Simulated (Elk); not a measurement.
## AgI under changes of volume

One of the cells (29.346 Å³/atom); the others are scaled copies at fixed shape and fractional positions:

```
I Ag
1.0
     0.00000    3.08450    3.08450
     3.08450    0.00000    3.08450
     3.08450    3.08450    0.00000
I Ag
1 1
Direct
  0.50000 0.50000 0.50000
  0.00000 0.00000 0.00000
```


```yaml
Program: Elk 11.2.3 (patched build)
Functional: LDA
Potentials_or_basis: APW+lo converged
rgkmax: 10
k_mesh: 8 × 8 × 8
Occupations: fermi-dirac, width 0.05 eV
Spin: no spin polarisation
```

```tsv
volume (Å³/atom)	energy over the lowest point (meV/atom)	gap on the mesh (eV)
27.586	0.00	0.35
28.173	13.51	0.41
28.759	?	?
29.346	47.62	0.52
29.933	67.56	0.56
30.520	89.13	0.61
31.107	111.97	0.65
```

Problem. What does the run at 28.759 Å³/atom give?

Solution. Energy over the lowest point 29.49 meV/atom; gap on the mesh 0.46 eV.

Worked out: A Birch-Murnaghan fit of order 3 (a polynomial in V^(-2/3)) to the other rows has no minimum within the range. It gives 29.48 meV/atom at 28.759 Å³/atom, against the run's 29.49. A parabola through the other rows of the gap, of slope 2.62 eV per unit of ln V there, gives 0.47 eV, against the run's 0.46.

Energies are extrapolated to zero smearing.

Caveats: spin-orbit coupling is left out, which moves the levels of the heavy elements; some core charge leaks from the spheres.

A mesh can miss the band edges.

Timing: 7 timed runs behind this (LDA equation of state; inputs of 2 atoms) needed 33 to 39 s of wall time each (median 38 s), on 2 threads of Arm Neoverse V2. Launch command: `OMP_NUM_THREADS=2 elk`. The hosts were shared, so the times are rough.
